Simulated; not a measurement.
# Se₂ (quintet): one geometry, many settings

What do other methods and options give for Se₂ (quintet) at this geometry, and how long do they take?

Method: the settings change from run to run; program: unnamed code, Gaussian basis.

18 further runs of the same task are left out: 7 that didn't finish, 11 set aside as unsound or not needed. Runs told in other sessions of the task aren't counted.

### Step 1. What is computed

The geometry is a PBE0/def2-TZVPD stationary point (not a proven minimum) of the parent state, kept for this charge and spin. No spin-orbit coupling is included. The filled d shell of Se may be among the frozen orbitals whatever the setting's name suggests.

2 atoms, charge 0, spin multiplicity 5.

Atoms are counted from 1 here; the program's logs count them from 0.

Bond lengths: Se1–Se2 2.521 Å.

Coordinates:

```xyz
2

Se    0.00000    0.00000    0.00000
Se    0.00000    0.00000    2.52060
```

### Step 2. CCSD(T) on ROHF/aug-cc-pVDZ

in.yaml reads:

```yaml
crystal:
  periodic: [false, false, false]
  atoms:
    - {symbol: Se, position_ang: [0.000000, 0.000000, 0.000000]}
    - {symbol: Se, position_ang: [0.000000, 0.000000, 2.520600]}
basis:
  gaussian: {orbitals: aug-cc-pVDZ}
magnetization: {spin_polarized: false, initial_magnetization: 4}
correlation: {method: ccsd_t, electrons: outside_noble_gas}
scf: {lower_state_search: off}
```

Command:

```
dft run in.yaml --threads 1 --pin off --events-out ev --progress --plain --max-ram 2393MiB
```

Output:

```text
Functional definition: HF
  name "HF"
  cite "Fock, Z. Phys. 61, 126 (1930) doi:10.1007/BF01340294"
  parent pbe
  exchange = exact_x
  correlation = 0
these checks for a lower state are left out or cut short: stability, starts, cluster_reference, orbital_swaps, neighbouring_geometries, increment
818 factors; integrals over basis functions are off by at most 7.8e-4 eV
mean field evaluation 1: about -130602.0466 eV, gradient 5.7e0 eV
mean field evaluation 2: about -130602.0467 eV, gradient 5.7e0 eV
mean field evaluation 4: about -130602.4177 eV, gradient 5.7e-1 eV
mean field evaluation 8: about -130602.4211 eV, gradient 2.9e-2 eV
mean field evaluation 16: about -130602.4211 eV, gradient 4.1e-5 eV
mean field -130602.42114868 eV, -4799.5504517134 hartree, gradient 1.2e-6 eV, S^2 6.000000; 0 other end points of the search recorded, 0 dependent functions left out
28 core orbitals not correlated: weight in the atoms' cores, before any rotation towards them, 1.000 or more for the frozen orbitals, at most 0.000 for the correlated occupied ones
reference -130602.42114868 eV, -4799.5504517134 hartree; 8, 4 occupied and 36, 40 virtual orbitals, 818 factors
second order -5.29111166 eV of doubles, -0.17133074 eV of singles
cycle   1  -5.89187737 eV  change   -6.3e-1 eV  update   6.1e-2
cycle   2  -6.08597870 eV  change   -1.9e-1 eV  update   2.1e-2
cycle   3  -6.10020629 eV  change   -1.4e-2 eV  update   6.5e-3
cycle   4  -6.09989864 eV  change    3.1e-4 eV  update   2.2e-3
cycle   5  -6.09950216 eV  change    4.0e-4 eV  update   7.2e-4
cycle   6  -6.09943759 eV  change    6.5e-5 eV  update   1.9e-4
cycle   7  -6.09949252 eV  change   -5.5e-5 eV  update   6.9e-5
cycle   8  -6.09948854 eV  change    4.0e-6 eV  update   2.2e-5
cycle   9  -6.09948340 eV  change    5.1e-6 eV  update   6.6e-6
perturbative correction -0.21691896 eV, -0.0079716248 hartree
WARN: these amplitudes may be one of several solutions (largest doubles amplitude 0.08, level shift 0.93 eV)
Total energy: -130608.73755105 eV, -4799.7825752189 hartree
Checks for a lower state left out: stability, starts, cluster_reference, orbital_swaps, neighbouring_geometries, increment
```

Run time: 2 s. Hardware: 1 thread of INTEL XEON PLATINUM 8581C at 2.30GHz, shared host.

From the report: correlation -6.3164 eV; T1 0.020; largest double amplitude 0.08. The report flags that the cluster equations may have other roots.

### Step 3. NEVPT4(SD)(6,5)/cc-pVDZ

in.yaml reads:

```yaml
crystal:
  periodic: [false, false, false]
  atoms:
    - {symbol: Se, position_ang: [0.000000, 0.000000, 0.000000]}
    - {symbol: Se, position_ang: [0.000000, 0.000000, 2.520600]}
basis:
  gaussian: {orbitals: cc-pVDZ}
magnetization: {spin_polarized: false, initial_magnetization: 4}
correlation: {method: fic_nevpt4_sd, electrons: outside_noble_gas, active_space: {window: {electrons: 6, orbitals: 5}}}
```

The command is unchanged.

Output:

```text
Functional definition: HF
  name "HF"
  cite "Fock, Z. Phys. 61, 126 (1930) doi:10.1007/BF01340294"
  parent pbe
  exchange = exact_x
  correlation = 0
660 factors; integrals over basis functions are off by at most 1.0e-3 eV
mean field evaluation 1: about -130602.0402 eV, gradient 5.3e0 eV
mean field evaluation 2: about -130602.0442 eV, gradient 5.3e0 eV
mean field evaluation 4: about -130602.2643 eV, gradient 4.1e-1 eV
mean field evaluation 8: about -130602.2659 eV, gradient 7.2e-3 eV
mean field evaluation 16: about -130602.2659 eV, gradient 1.7e-5 eV
mean field evaluation 32: about -130602.2659 eV, gradient 1.8e-5 eV
mean field evaluation 64: about -130602.3068 eV, gradient 5.0e-1 eV
mean field -130602.31035078 eV, -4799.5463799658 hartree, gradient 1.4e-6 eV, S^2 6.000000; 12 other end points of the search recorded, 0 dependent functions left out
reference -130602.26585374 eV, -4799.5447447295 hartree; 36, 32 occupied and 18, 22 virtual orbitals, 660 factors
state -130602.31035078 eV, -4799.5463799658 hartree
state -130602.31035078 eV, -4799.5463799658 hartree; corrected -130607.93806939 eV, -4799.7531948099 hartree
WARN: 1 active orbitals are nearly empty or full. The corrections depend on them more than the energy does, and are more stable in an active space without them
Total energy: -130607.93806939 eV, -4799.7531948099 hartree
```

Run time: 7 s. Hardware: 1 thread of INTEL XEON PLATINUM 8581C at 2.30GHz, shared host.

From the report: 4 determinants; active occupations 2.00, 1.00, 1.00, 1.00, 1.00. The report marks this result as in doubt.

### Step 4. BCCD/6-31G*

in.yaml reads:

```yaml
crystal:
  periodic: [false, false, false]
  atoms:
    - {symbol: Se, position_ang: [0.000000, 0.000000, 0.000000]}
    - {symbol: Se, position_ang: [0.000000, 0.000000, 2.520600]}
basis:
  gaussian: {orbitals: "6-31G*"}
magnetization: {spin_polarized: true, initial_magnetization: 4}
hamiltonian: {xc: {name: B3LYP}}
correlation: {method: bccd, electrons: outside_noble_gas, diis_vectors: 4}
```

Launched as before.

Output:

```text
Functional definition: B3LYP
  name "B3LYP"
  cite "Stephens, Devlin, Chabalowski & Frisch, J. Phys. Chem. 98, 11623 (1994) doi:10.1021/j100096a001"
  cite "Becke, Phys. Rev. A 38, 3098 (1988) doi:10.1103/PhysRevA.38.3098"
  cite "Lee, Yang & Parr, Phys. Rev. B 37, 785 (1988) doi:10.1103/PhysRevB.37.785"
  cite "Vosko, Wilk & Nusair, Can. J. Phys. 58, 1200 (1980) doi:10.1139/p80-159"
  parameter a0 = 0.2
  parameter ax = 0.72
  parameter ac = 0.81
  exchange = (1 - a0 - ax)*slater_x + ax*b88_x + a0*exact_x
  correlation = (1 - ac)*vwn_rpa_c + ac*lyp_c
661 factors; integrals over basis functions are off by at most 1.0e-3 eV
mean field evaluation 1: about -130682.0537 eV, gradient 5.0e0 eV
mean field evaluation 2: about -130682.0567 eV, gradient 5.0e0 eV
mean field evaluation 4: about -130682.1657 eV, gradient 2.9e-1 eV
mean field evaluation 8: about -130682.1665 eV, gradient 9.9e-3 eV
mean field evaluation 16: about -130682.1091 eV, gradient 2.7e0 eV
mean field -130682.16654856 eV, -4802.4810411056 hartree, gradient 2.2e-6 eV, S^2 6.004509; 4 other end points of the search recorded, 0 dependent functions left out
28 core orbitals not correlated: weight in the atoms' cores, before any rotation towards them, 1.000 or more for the frozen orbitals, at most 0.000 for the correlated occupied ones
reference -130587.21388296 eV, -4798.9915950062 hartree; 8, 4 occupied and 34, 38 virtual orbitals, 661 factors
second order -5.00003583 eV of doubles, -0.19017458 eV of singles
cycle   1  -5.55301146 eV  change   -6.4e-1 eV  update   5.7e-2
cycle   2  -5.74614405 eV  change   -1.9e-1 eV  update   1.9e-2
cycle   3  -5.75924366 eV  change   -1.3e-2 eV  update   5.0e-3
cycle   4  -5.75926066 eV  change   -1.7e-5 eV  update   1.7e-3
cycle   5  -5.75897183 eV  change    2.9e-4 eV  update   5.2e-4
cycle   6  -5.75895683 eV  change    1.5e-5 eV  update   1.1e-4
cycle   7  -5.75895814 eV  change   -1.3e-6 eV  update   3.5e-5
cycle   8  -5.75894785 eV  change    1.0e-5 eV  update   8.8e-6
cycle   9  -5.75894324 eV  change    4.6e-6 eV  update   2.7e-6
WARN: these amplitudes may be one of several solutions (largest doubles amplitude 0.12, level shift 1.41 eV)
Total energy: -130592.97282620 eV, -4799.2032322666 hartree
```

It took 3.8 s on 1 thread of INTEL XEON PLATINUM 8581C at 2.30GHz, shared host.

From the report: ⟨S²⟩ of the determinant 6.005 (pure quintet: 6.00); correlation -5.7589 eV; largest double amplitude 0.12. The report flags that the cluster equations may have other roots.

### Step 5. BCCD on ROHF/cc-pVDZ

in.yaml reads:

```yaml
crystal:
  periodic: [false, false, false]
  atoms:
    - {symbol: Se, position_ang: [0.000000, 0.000000, 0.000000]}
    - {symbol: Se, position_ang: [0.000000, 0.000000, 2.520600]}
basis:
  gaussian: {orbitals: cc-pVDZ}
magnetization: {spin_polarized: false, initial_magnetization: 4}
correlation: {method: bccd, electrons: outside_noble_gas}
```

Launched as before.

Output:

```text
Functional definition: HF
  name "HF"
  cite "Fock, Z. Phys. 61, 126 (1930) doi:10.1007/BF01340294"
  parent pbe
  exchange = exact_x
  correlation = 0
660 factors; integrals over basis functions are off by at most 1.0e-3 eV
mean field evaluation 1: about -130602.0402 eV, gradient 5.3e0 eV
mean field evaluation 2: about -130602.0442 eV, gradient 5.3e0 eV
mean field evaluation 4: about -130602.2643 eV, gradient 4.1e-1 eV
mean field evaluation 8: about -130602.2659 eV, gradient 7.2e-3 eV
mean field evaluation 16: about -130602.2659 eV, gradient 1.7e-5 eV
mean field evaluation 32: about -130602.2659 eV, gradient 5.4e-3 eV
mean field evaluation 64: about -130602.2659 eV, gradient 6.9e-5 eV
mean field evaluation 96: about -130602.3083 eV, gradient 1.4e-1 eV
mean field evaluation 128: about -130602.2659 eV, gradient 2.8e-4 eV
mean field evaluation 160: about -130602.2109 eV, gradient 2.6e0 eV
mean field evaluation 192: about -130600.7200 eV, gradient 9.5e-3 eV
mean field evaluation 224: about -130602.2658 eV, gradient 1.9e-2 eV
mean field evaluation 256: about -130600.6568 eV, gradient 6.6e-4 eV
mean field evaluation 288: about -130602.2660 eV, gradient 1.9e-1 eV
mean field evaluation 320: about -130600.6568 eV, gradient 5.9e-2 eV
mean field evaluation 352: about -130599.2597 eV, gradient 7.5e-3 eV
mean field -130602.31035078 eV, -4799.5463799658 hartree, gradient 1.4e-6 eV, S^2 6.000000; 18 other end points of the search recorded, 0 dependent functions left out
mean field evaluation 384: about -130602.5237 eV, gradient 2.4e-4 eV
mean field evaluation 416: about -130602.5197 eV, gradient 2.1e-1 eV
determinant -130602.31035078 eV, -4799.5463799658 hartree, with singles and doubles -130607.95761452 eV, -4799.7539130804 hartree
determinant -130602.26585374 eV, -4799.5447447295 hartree, with singles and doubles -130607.97319248 eV, -4799.7544855597 hartree
determinant -130601.27578412 eV, -4799.5083603422 hartree, with singles and doubles -130606.70334916 eV, -4799.7078196783 hartree
determinant -130600.72003476 eV, -4799.4879369300 hartree, with singles and doubles -130605.85979400 eV, -4799.6768195982 hartree
determinant -130600.65683366 eV, -4799.4856143322 hartree, with singles and doubles -130606.72000250 eV, -4799.7084316773 hartree
determinant -130600.13970407 eV, -4799.4666101705 hartree, with singles and doubles -130606.02327704 eV, -4799.6828274892 hartree
determinant -130599.25966677 eV, -4799.4342693961 hartree, with singles and doubles -130604.47948402 eV, -4799.6260941421 hartree
determinant -130602.31035078 eV, -4799.5463799658 hartree, with singles and doubles -130607.96043186 eV, -4799.7540166156 hartree
determinant -130602.26585374 eV, -4799.5447447295 hartree, with singles and doubles -130607.97315692 eV, -4799.7544842529 hartree
28 core orbitals not correlated: weight in the atoms' cores, before any rotation towards them, 1.000 or more for the frozen orbitals, at most 0.000 for the correlated occupied ones
reference -130602.26585374 eV, -4799.5447447295 hartree; 8, 4 occupied and 18, 22 virtual orbitals, 660 factors
second order -4.93336417 eV of doubles, -0.14743125 eV of singles
cycle   1  -5.71085552 eV  change   -3.6e-3 eV  update   1.9e-3
cycle   2  -5.70984794 eV  change    1.0e-3 eV  update   5.8e-4
cycle   3  -5.70953195 eV  change    3.2e-4 eV  update   2.4e-4
cycle   4  -5.70954647 eV  change   -1.5e-5 eV  update   5.0e-5
cycle   5  -5.70954928 eV  change   -2.8e-6 eV  update   1.2e-5
cycle   6  -5.70954680 eV  change    2.5e-6 eV  update   3.1e-6
WARN: these amplitudes may be one of several solutions (largest doubles amplitude 0.13, level shift 1.61 eV)
Total energy: -130607.97540054 eV, -4799.7545667045 hartree
```

Wall time 12 s (1 thread of INTEL XEON PLATINUM 8581C at 2.30GHz, shared host).

From the report: correlation -5.7095 eV; largest double amplitude 0.13. The report flags that the cluster equations may have other roots.

(Part 1 of 2 ends here.)

Hardware used for the timed runs behind this: one thread of Intel Xeon Platinum 8581C. The machines were shared, and the program was a development build.
